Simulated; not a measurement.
# BH5N2Si: single points with varied inputs

Aim: run BH5N2Si under a spread of inputs, and see what each costs and gives.

Computed with an electronic-structure code, Gaussian basis. Level: the settings change from run to run.

### 1 The molecule

The structure was relaxed beforehand with PBE0-D4 in a triple-zeta def2 set.

SMILES `N[SiH]1BN1`, 9 atoms, charge 0, spin multiplicity 1.

Atoms are counted from 1 here; the program's logs count them from 0.

Bond lengths: N1–Si2 1.702 Å, N1–H5 1.006 Å, N1–H6 1.005 Å, Si2–B3 1.914 Å, Si2–N4 1.755 Å, Si2–H7 1.482 Å, B3–N4 1.389 Å, B3–H8 1.190 Å, N4–H9 1.011 Å. Angles: Si2–N1–H5 122.6°, Si2–N1–H6 123.2°, H5–N1–H6 112.9°, N1–Si2–B3 127.2°, N1–Si2–N4 121.8°, N1–Si2–H7 105.5°, B3–Si2–N4 44.2°, B3–Si2–H7 127.1°, N4–Si2–H7 113.4°, Si2–B3–N4 61.8°, Si2–B3–H8 163.8°, N4–B3–H8 134.4°, Si2–N4–B3 74.0°, Si2–N4–H9 150.8°, B3–N4–H9 135.2°.

### 2 rPW86-PBE/cc-pVTZ

Set apart from the defaults: the search for lower states set to light.

in.yaml reads:

```yaml
crystal:
  periodic: [false, false, false]
  atoms:
    - {symbol: N, position_ang: [-0.637841, 1.588111, 0.218243]}
    - {symbol: Si, position_ang: [0.258947, 0.175476, 0.530470]}
    - {symbol: B, position_ang: [-0.233858, -1.625779, 0.110161]}
    - {symbol: N, position_ang: [0.650453, -0.971595, -0.738359]}
    - {symbol: H, position_ang: [-0.221268, 2.503311, 0.212864]}
    - {symbol: H, position_ang: [-1.561836, 1.577322, -0.177334]}
    - {symbol: H, position_ang: [1.441211, 0.620895, 1.305249]}
    - {symbol: H, position_ang: [-0.741344, -2.702396, 0.114426]}
    - {symbol: H, position_ang: [1.134037, -1.211646, -1.592919]}
basis:
  gaussian: {orbitals: cc-pVTZ}
hamiltonian: {xc: {name: rPW86-PBE}}
scf: {lower_state_search: light}
```

Run with:

```bash
dft run in.yaml --threads 2 --pin off --events-out ev --progress --plain --max-ram 4352MiB
```

The log of the run:

```text
Functional definition: rPW86-PBE
  name "rPW86-PBE"
  cite "Murray, Lee & Langreth, J. Chem. Theory Comput. 5, 2754 (2009) doi:10.1021/ct900365q"
  cite "Perdew, Burke & Ernzerhof, Phys. Rev. Lett. 77, 3865 (1996) doi:10.1103/PhysRevLett.77.3865"
  parent pbe
  exchange = rpw86_x
  correlation = pbe_c
1137 factors; their error is unknown
mean field evaluation 1: about -11615.3928 eV, gradient 1.0e2 eV
mean field evaluation 2: about -11555.4008 eV, gradient 1.7e2 eV
mean field evaluation 4: about -11632.5539 eV, gradient 2.6e1 eV
mean field evaluation 8: about -11634.0663 eV, gradient 1.5e-1 eV
mean field evaluation 16: about -11634.0309 eV, gradient 2.2e-4 eV
mean field -11634.03092267 eV, -427.5427505787 hartree, gradient 2.3e-5 eV, S^2 0.000000; 0 other end points of the search recorded, 0 dependent functions left out
reference -11634.03103410 eV, -427.5427546738 hartree; 19, 19 occupied and 175, 175 virtual orbitals, 1137 factors
Total energy: -11634.03103410 eV, -427.5427546738 hartree
```

Wall time 4.4 s (2 threads of Arm Neoverse V2, shared host).

### 3 PBE/6-31++G**

in.yaml, as its differences from that of step 2:

```diff
@@ -13,4 +13,3 @@
 basis:
-  gaussian: {orbitals: cc-pVTZ}
-hamiltonian: {xc: {name: rPW86-PBE}}
-scf: {lower_state_search: light}
+  gaussian: {orbitals: "6-31++G**"}
+hamiltonian: {xc: {name: PBE}}
```

Launched as before.

The log of the run:

```text
Functional definition: PBE
  name "PBE"
  cite "Perdew, Burke & Ernzerhof, Phys. Rev. Lett. 77, 3865 (1996) doi:10.1103/PhysRevLett.77.3865"
  parent pbe
  parameter kappa = 0.804
  parameter beta = 0.06672455060314922
  exchange = pbe_x(kappa = kappa, mu = beta*pi^2/3)
  correlation = pbe_c(beta = beta)
1116 factors; their error is unknown
mean field evaluation 1: about -11587.4448 eV, gradient 9.7e1 eV
mean field evaluation 2: about -11505.3291 eV, gradient 1.8e2 eV
mean field evaluation 4: about -11605.0713 eV, gradient 2.9e1 eV
mean field evaluation 8: about -11607.0585 eV, gradient 1.1e-1 eV
mean field evaluation 16: about -11607.0163 eV, gradient 1.4e-4 eV
mean field -11607.01628702 eV, -426.5499810297 hartree, gradient 4.0e-5 eV, S^2 0.000000; 0 other end points of the search recorded, 0 dependent functions left out
reference -11607.01636991 eV, -426.5499840760 hartree; 19, 19 occupied and 91, 91 virtual orbitals, 1116 factors
Total energy: -11607.01636991 eV, -426.5499840760 hartree
```

Wall time 1.4 s (2 threads of Arm Neoverse V2, shared host).

### 4 wB97M-V/ANO-RCC-VTZP

This run has charge +1, multiplicity 2, density fitting with cc-pVTZ-jkfit, the search for lower states set to light.

in.yaml, as its differences from that of step 3:

```diff
@@ -13,3 +13,7 @@
 basis:
-  gaussian: {orbitals: "6-31++G**"}
-hamiltonian: {xc: {name: PBE}}
+  gaussian: {orbitals: ANO-RCC-VTZP, fitting: {mean_field: cc-pVTZ-jkfit}}
+total_charge: 1
+magnetization: {spin_polarized: true, initial_magnetization: 1}
+hamiltonian: {xc: {name: wB97M-V}}
+scf: {lower_state_search: light}
+output: {forces: true}
```

Same command.

The log of the run:

```text
Functional definition: wB97M-V
  name "wB97M-V"
  cite "Mardirossian & Head-Gordon, J. Chem. Phys. 144, 214110 (2016) doi:10.1063/1.4952647"
  cite "Becke, J. Chem. Phys. 107, 8554 (1997) doi:10.1063/1.475007"
  cite "Vydrov & Van Voorhis, J. Chem. Phys. 133, 244103 (2010) doi:10.1063/1.3521275"
  # Of w^i u^j: cxij and so on, Table III.
  parameter omega = 0.3/bohr
  parameter cx = 0.15
  parameter cx01 = 1.007
  parameter cx10 = 0.259
  parameter css00 = 0.443
  parameter css04 = -1.437
  parameter css10 = -4.535
  parameter css20 = -3.390
  parameter css43 = 4.278
  parameter cos00 = 1.000
  parameter cos10 = 1.358
  parameter cos20 = 2.924
  parameter cos21 = -8.812
  parameter cos60 = -1.390
  parameter cos61 = 9.142
  parameter b = 6.0
  parameter c = 0.01
  gx(w, u) = 1 - cx + cx01*u + cx10*w
  gss(w, u) = css00 + css04*u^4 + css10*w + css20*w^2 + css43*w^4*u^3
  gos(w, u) = cos00 + cos10*w + (cos20 + cos21*u)*w^2 + (cos60 + cos61*u)*w^6
  exchange = spin_sum(e_x_unif_sr(omega)*gx(b97_w, b97_u_x)) + cx*exact_x_sr(omega) + exact_x_lr(omega)
  correlation = spin_sum(e_c_pw_mod_same_spin*gss(b97_w, b97_u_same))
      + integral(e_c_pw_mod_opposite_spin*gos(b97_w_opposite, b97_u_opposite)) + vv10(b, c)
508 factors; integrals over basis functions are off by at most 4.3e-1 eV
508 factors; integrals over basis functions are off by at most 1.3e-3 eV
mean field evaluation 1: about -11609.6299 eV, gradient 6.5e1 eV
mean field evaluation 2: about -11601.6382 eV, gradient 7.4e1 eV
mean field evaluation 4: about -11625.3717 eV, gradient 2.4e0 eV
mean field evaluation 8: about -11625.4163 eV, gradient 2.1e-1 eV
mean field evaluation 16: about -11625.4194 eV, gradient 2.8e-3 eV
mean field -11625.41944220 eV, -427.2262845086 hartree, gradient 6.1e-5 eV, S^2 0.757117; 0 other end points of the search recorded, 0 dependent functions left out
the calculation of the forces begins
reference -11625.41950035 eV, -427.2262866453 hartree; 19, 18 occupied and 175, 176 virtual orbitals, 508 factors
Total energy: -11625.41950035 eV, -427.2262866453 hartree
Relativity: scalar
Atom 0 at    -0.637841     1.588111     0.218243 Å, force     0.048034    -1.440681    -0.375150 eV/Å
Atom 1 at     0.258947     0.175476     0.530470 Å, force     1.911726     4.108714     0.138201 eV/Å
Atom 2 at    -0.233858    -1.625779     0.110161 Å, force     1.103170    -2.161524    -3.198451 eV/Å
Atom 3 at     0.650453    -0.971595    -0.738359 Å, force    -2.426911    -1.245560     2.632190 eV/Å
Atom 4 at    -0.221268     2.503311     0.212864 Å, force     0.031663     0.300010     0.575530 eV/Å
Atom 5 at    -1.561836     1.577322    -0.177334 Å, force    -0.186007     0.105116    -0.271537 eV/Å
Atom 6 at     1.441211     0.620895     1.305249 Å, force    -0.381001    -0.431460     0.027939 eV/Å
Atom 7 at    -0.741344    -2.702396     0.114426 Å, force    -0.219109     0.383728     0.714461 eV/Å
Atom 8 at     1.134037    -1.211646    -1.592919 Å, force     0.118433     0.381657    -0.243184 eV/Å
Dipole moment:    -0.081584    -0.037108    -0.190319 e Å
```

It took 27 s on 2 threads of Arm Neoverse V2, shared host; peak memory 0.73 GiB.

Largest force 4.534 eV/Å, ⟨S²⟩ 0.757.

### 5 B3LYP5/x2c-TZVPPall

in.yaml, as its differences from that of step 4:

```diff
@@ -13,7 +13,4 @@
 basis:
-  gaussian: {orbitals: ANO-RCC-VTZP, fitting: {mean_field: cc-pVTZ-jkfit}}
-total_charge: 1
-magnetization: {spin_polarized: true, initial_magnetization: 1}
-hamiltonian: {xc: {name: wB97M-V}}
-scf: {lower_state_search: light}
+  gaussian: {orbitals: x2c-TZVPPall}
+hamiltonian: {xc: {name: B3LYP5}}
 output: {forces: true}
```

Same command.

The log of the run, shortened:

```text
Functional definition: B3LYP5
  name "B3LYP5"
  cite "Stephens, Devlin, Chabalowski & Frisch, J. Phys. Chem. 98, 11623 (1994) doi:10.1021/j100096a001"
  cite "Becke, Phys. Rev. A 38, 3098 (1988) doi:10.1103/PhysRevA.38.3098"
  cite "Lee, Yang & Parr, Phys. Rev. B 37, 785 (1988) doi:10.1103/PhysRevB.37.785"
  cite "Vosko, Wilk & Nusair, Can. J. Phys. 58, 1200 (1980) doi:10.1139/p80-159"
[...]
1077 factors; their error is unknown
[...]
mean field -11633.30464667 eV, -427.5160604280 hartree, gradient 4.7e-5 eV, S^2 0.000000; 0 other end points of the search recorded, 0 dependent functions left out
[...]
reference -11633.30490071 eV, -427.5160697638 hartree; 19, 19 occupied and 186, 186 virtual orbitals, 1077 factors
Total energy: -11633.30490071 eV, -427.5160697638 hartree
Relativity: scalar
Atom 0 at    -0.637841     1.588111     0.218243 Å, force    -0.044349     0.087812    -0.006885 eV/Å
Atom 1 at     0.258947     0.175476     0.530470 Å, force     0.137322     0.027658     0.197193 eV/Å
Atom 2 at    -0.233858    -1.625779     0.110161 Å, force    -0.075768    -0.191906    -0.006446 eV/Å
Atom 3 at     0.650453    -0.971595    -0.738359 Å, force     0.033925    -0.064318    -0.090005 eV/Å
Atom 4 at    -0.221268     2.503311     0.212864 Å, force    -0.018305     0.044835    -0.007189 eV/Å
Atom 5 at    -1.561836     1.577322    -0.177334 Å, force    -0.025401     0.032335    -0.013166 eV/Å
Atom 6 at     1.441211     0.620895     1.305249 Å, force    -0.070963    -0.018852    -0.045134 eV/Å
Atom 7 at    -0.741344    -2.702396     0.114426 Å, force     0.046998     0.103018     0.003502 eV/Å
Atom 8 at     1.134037    -1.211646    -1.592919 Å, force     0.016542    -0.020582    -0.031871 eV/Å
Dipole moment:     0.022620     0.285602    -0.292246 e Å
```

Wall time 3.6 s (2 threads of Arm Neoverse V2, shared host); peak memory 0.44 GiB.

Largest force 0.242 eV/Å, dipole 1.97 D.

### 6 PBE0/6-31++G**

Set apart from the defaults: charge -1, multiplicity 2, D4 dispersion.

in.yaml, as its differences from that of step 5:

```diff
@@ -13,4 +13,5 @@
 basis:
-  gaussian: {orbitals: x2c-TZVPPall}
-hamiltonian: {xc: {name: B3LYP5}}
-output: {forces: true}
+  gaussian: {orbitals: "6-31++G**"}
+total_charge: -1
+magnetization: {spin_polarized: true, initial_magnetization: 1}
+hamiltonian: {xc: {name: PBE0}, dispersion: d4}
```

Same command.

The log of the run, shortened:

```text
Functional definition: PBE0
  name "PBE0"
  cite "Adamo & Barone, J. Chem. Phys. 110, 6158 (1999) doi:10.1063/1.478522"
  cite "Perdew, Burke & Ernzerhof, Phys. Rev. Lett. 77, 3865 (1996) doi:10.1103/PhysRevLett.77.3865"
  parent pbe
[...]
1126 factors; their error is unknown
[...]
mean field -11607.56225798 eV, -426.5700450925 hartree, gradient 1.9e-5 eV, S^2 0.750233; 10 other end points of the search recorded, 0 dependent functions left out
reference -11607.56229368 eV, -426.5700464044 hartree; 20, 19 occupied and 90, 91 virtual orbitals, 1126 factors
Total energy: -11607.72731787 eV, -426.5761109314 hartree
```

It took 8 s on 2 threads of Arm Neoverse V2, shared host; peak memory 0.33 GiB.

⟨S²⟩ 0.750.

### 7 PBEsol/x2c-TZVPPall

in.yaml, as its differences from that of step 6:

```diff
@@ -13,5 +13,3 @@
 basis:
-  gaussian: {orbitals: "6-31++G**"}
-total_charge: -1
-magnetization: {spin_polarized: true, initial_magnetization: 1}
-hamiltonian: {xc: {name: PBE0}, dispersion: d4}
+  gaussian: {orbitals: x2c-TZVPPall}
+hamiltonian: {xc: {name: PBEsol}}
```

Launched as before.

The log of the run:

```text
Functional definition: PBEsol
  name "PBEsol"
  cite "Perdew et al., Phys. Rev. Lett. 100, 136406 (2008) doi:10.1103/PhysRevLett.100.136406"
  cite "Perdew, Burke & Ernzerhof, Phys. Rev. Lett. 77, 3865 (1996) doi:10.1103/PhysRevLett.77.3865"
  parent pbesol
  exchange = pbesol_x
  correlation = pbesol_c
1077 factors; their error is unknown
mean field evaluation 1: about -11580.3045 eV, gradient 9.5e1 eV
mean field evaluation 2: about -11525.1902 eV, gradient 1.7e2 eV
mean field evaluation 4: about -11596.3926 eV, gradient 2.4e1 eV
mean field evaluation 8: about -11597.6843 eV, gradient 1.4e-1 eV
mean field evaluation 16: about -11597.6687 eV, gradient 1.8e-4 eV
mean field -11597.66865550 eV, -426.2064619075 hartree, gradient 6.3e-5 eV, S^2 0.000000; 0 other end points of the search recorded, 0 dependent functions left out
reference -11597.66869772 eV, -426.2064634592 hartree; 19, 19 occupied and 186, 186 virtual orbitals, 1077 factors
Total energy: -11597.66869772 eV, -426.2064634592 hartree
Relativity: scalar
```

Run time: 1.9 s. Hardware: 2 threads of Arm Neoverse V2, shared host.

### 8 RPBE/6-31G

This run has unrestricted orbitals, D3(BJ) dispersion, high accuracy.

in.yaml, as its differences from that of step 7:

```diff
@@ -13,3 +13,6 @@
 basis:
-  gaussian: {orbitals: x2c-TZVPPall}
-hamiltonian: {xc: {name: PBEsol}}
+  gaussian: {orbitals: 6-31G}
+magnetization: {spin_polarized: true, initial_magnetization: 0}
+hamiltonian: {xc: {name: RPBE}, dispersion: d3bj}
+accuracy: high
+output: {forces: true}
```

Launched as before.

The log of the run, shortened:

```text
Functional definition: RPBE
  name "RPBE"
  cite "Hammer, Hansen & Nørskov, Phys. Rev. B 59, 7413 (1999) doi:10.1103/PhysRevB.59.7413"
  cite "Perdew, Burke & Ernzerhof, Phys. Rev. Lett. 77, 3865 (1996) doi:10.1103/PhysRevLett.77.3865"
[...]
1321 factors; integrals over basis functions are off by at most 3.4e-9 eV
[...]
mean field -11612.61929916 eV, -426.7558879279 hartree, gradient 5.0e-8 eV, S^2 0.000000; 0 other end points of the search recorded, 0 dependent functions left out
[...]
reference -11612.61930242 eV, -426.7558880480 hartree; 19, 19 occupied and 31, 31 virtual orbitals, 1321 factors
Total energy: -11613.65180575 eV, -426.7938318453 hartree
Atom 0 at    -0.637841     1.588111     0.218243 Å, force    -0.687578     1.231600    -0.431417 eV/Å
Atom 1 at     0.258947     0.175476     0.530470 Å, force     0.255980     0.490862     1.998074 eV/Å
Atom 2 at    -0.233858    -1.625779     0.110161 Å, force    -0.724613    -1.142484     0.260301 eV/Å
Atom 3 at     0.650453    -0.971595    -0.738359 Å, force     0.874466    -1.027798    -1.835058 eV/Å
Atom 4 at    -0.221268     2.503311     0.212864 Å, force     0.230719     0.456693     0.070100 eV/Å
Atom 5 at    -1.561836     1.577322    -0.177334 Å, force    -0.513203    -0.061267    -0.060380 eV/Å
Atom 6 at     1.441211     0.620895     1.305249 Å, force     0.414728     0.161975     0.254332 eV/Å
Atom 7 at    -0.741344    -2.702396     0.114426 Å, force    -0.078986    -0.106426     0.066375 eV/Å
Atom 8 at     1.134037    -1.211646    -1.592919 Å, force     0.228488    -0.003156    -0.322327 eV/Å
Dipole moment:     0.029762     0.291788    -0.330146 e Å
```

It took 3.4 s on 2 threads of Arm Neoverse V2, shared host.

Largest force 2.278 eV/Å, dipole 2.12 D, ⟨S²⟩ 0.000.

### 9 PBE0/x2c-TZVPPall

Set apart from the defaults: D4 dispersion.

in.yaml, as its differences from that of step 8:

```diff
@@ -13,6 +13,4 @@
 basis:
-  gaussian: {orbitals: 6-31G}
-magnetization: {spin_polarized: true, initial_magnetization: 0}
-hamiltonian: {xc: {name: RPBE}, dispersion: d3bj}
-accuracy: high
+  gaussian: {orbitals: x2c-TZVPPall}
+hamiltonian: {xc: {name: PBE0}, dispersion: d4}
 output: {forces: true}
```

Launched as before.

The log of the run, shortened:

```text
Functional definition: PBE0
  name "PBE0"
  cite "Adamo & Barone, J. Chem. Phys. 110, 6158 (1999) doi:10.1063/1.478522"
  cite "Perdew, Burke & Ernzerhof, Phys. Rev. Lett. 77, 3865 (1996) doi:10.1103/PhysRevLett.77.3865"
  parent pbe
[...]
1077 factors; their error is unknown
[...]
mean field -11628.54390763 eV, -427.3411064953 hartree, gradient 2.5e-5 eV, S^2 0.000000; 0 other end points of the search recorded, 0 dependent functions left out
[...]
reference -11628.54393949 eV, -427.3411076660 hartree; 19, 19 occupied and 186, 186 virtual orbitals, 1077 factors
Total energy: -11628.68166116 eV, -427.3461688440 hartree
Relativity: scalar
Atom 0 at    -0.637841     1.588111     0.218243 Å, force    -0.003665     0.011806    -0.001350 eV/Å
Atom 1 at     0.258947     0.175476     0.530470 Å, force    -0.001284     0.001805     0.009886 eV/Å
Atom 2 at    -0.233858    -1.625779     0.110161 Å, force     0.005268     0.002051    -0.007168 eV/Å
Atom 3 at     0.650453    -0.971595    -0.738359 Å, force     0.009894    -0.011457    -0.028546 eV/Å
Atom 4 at    -0.221268     2.503311     0.212864 Å, force    -0.024949    -0.029810    -0.006562 eV/Å
Atom 5 at    -1.561836     1.577322    -0.177334 Å, force     0.036336     0.010740     0.011900 eV/Å
Atom 6 at     1.441211     0.620895     1.305249 Å, force    -0.012588    -0.002566    -0.008505 eV/Å
Atom 7 at    -0.741344    -2.702396     0.114426 Å, force     0.006525     0.014336     0.001303 eV/Å
Atom 8 at     1.134037    -1.211646    -1.592919 Å, force    -0.015538     0.003095     0.029043 eV/Å
Dipole moment:     0.028010     0.286220    -0.304491 e Å
```

Wall time 3.5 s (2 threads of Arm Neoverse V2, shared host); peak memory 0.44 GiB.

Largest force 0.040 eV/Å, dipole 2.01 D.

### 10 BLYP/def2-TZVPD

Set apart from the defaults: a grid of angular degree 23, a point charge of 2.00 e beside it, D4 dispersion, high accuracy, the search for lower states set to full.

in.yaml, as its differences from that of step 9:

```diff
@@ -13,4 +13,5 @@
 basis:
-  gaussian: {orbitals: x2c-TZVPPall}
-hamiltonian: {xc: {name: PBE0}, dispersion: d4}
-output: {forces: true}
+  gaussian: {orbitals: def2-TZVPD, final_grid: {core_spheres: 8, valence_spheres: 7, degree: 23}, point_charges: [{charge: 2.00, position_ang: [4.396, 0.501, -0.163]}]}
+hamiltonian: {xc: {name: BLYP}, dispersion: d4}
+accuracy: high
+scf: {lower_state_search: full}
```

Same command.

The log of the run, shortened:

```text
Functional definition: BLYP
  name "BLYP"
  cite "Becke, Phys. Rev. A 38, 3098 (1988) doi:10.1103/PhysRevA.38.3098"
  cite "Lee, Yang & Parr, Phys. Rev. B 37, 785 (1988) doi:10.1103/PhysRevB.37.785"
[...]
3294 factors; integrals over basis functions are off by at most 3.6e-9 eV
[...]
mean field -11618.36146676 eV, -426.9669086950 hartree, gradient 6.1e-8 eV, S^2 0.000000; 2 other end points of the search recorded, 0 dependent functions left out
reference -11618.36153833 eV, -426.9669113253 hartree; 19, 19 occupied and 180, 180 virtual orbitals, 3294 factors
Total energy: -11618.72722136 eV, -426.9803499287 hartree
```

It took 13 s on 2 threads of Arm Neoverse V2, shared host; peak memory 0.95 GiB.

### 11 The runs in one table

```csv
level,charge,multiplicity,geometry,functions,energy (eV),time
rPW86-PBE/cc-pVTZ,0,1,relaxed,194,-11634.031,4.4 s
PBE/6-31++G**,0,1,relaxed,110,-11607.016,1.4 s
wB97M-V/ANO-RCC-VTZP,1,2,relaxed,194,-11625.420,27 s
B3LYP5/x2c-TZVPPall,0,1,relaxed,205,-11633.305,3.6 s
PBE0/6-31++G**,-1,2,relaxed,110,-11607.727,8 s
PBEsol/x2c-TZVPPall,0,1,relaxed,205,-11597.669,1.9 s
RPBE/6-31G,0,1,relaxed,50,-11613.652,3.4 s
PBE0/x2c-TZVPPall,0,1,relaxed,205,-11628.682,3.5 s
BLYP/def2-TZVPD,0,1,"relaxed, point charge",199,-11618.727,13 s
```

### 12 Results

| quantity | value |
| --- | --- |
| runs | 9 |
| quickest | PBE/6-31++G**, 1.4 s |
| slowest | wB97M-V/ANO-RCC-VTZP, 27 s |
| spread of total energies, same state and geometry | 36.4 eV |
| dipole, same state and geometry | 1.97 to 2.12 D |

**Reading.** wB97M-V/ANO-RCC-VTZP took 20 times as long as PBE/6-31++G**. The jobs differ in tasks and options as well as level. The totals spread over 36 eV; they can't be compared across methods or bases. Some of these runs are scalar-relativistic and others not, which shifts the totals of all-electron atoms past neon by eV; core potentials, where a basis has them, take the core out of the total altogether. At the PBE0-D4/def2-TZVP geometry and in the same state, runs without warnings or point charges leave forces up to 2.28 eV/Å (RPBE/6-31G). At that geometry and state the dipole changes by 8 % between the lowest and highest value.
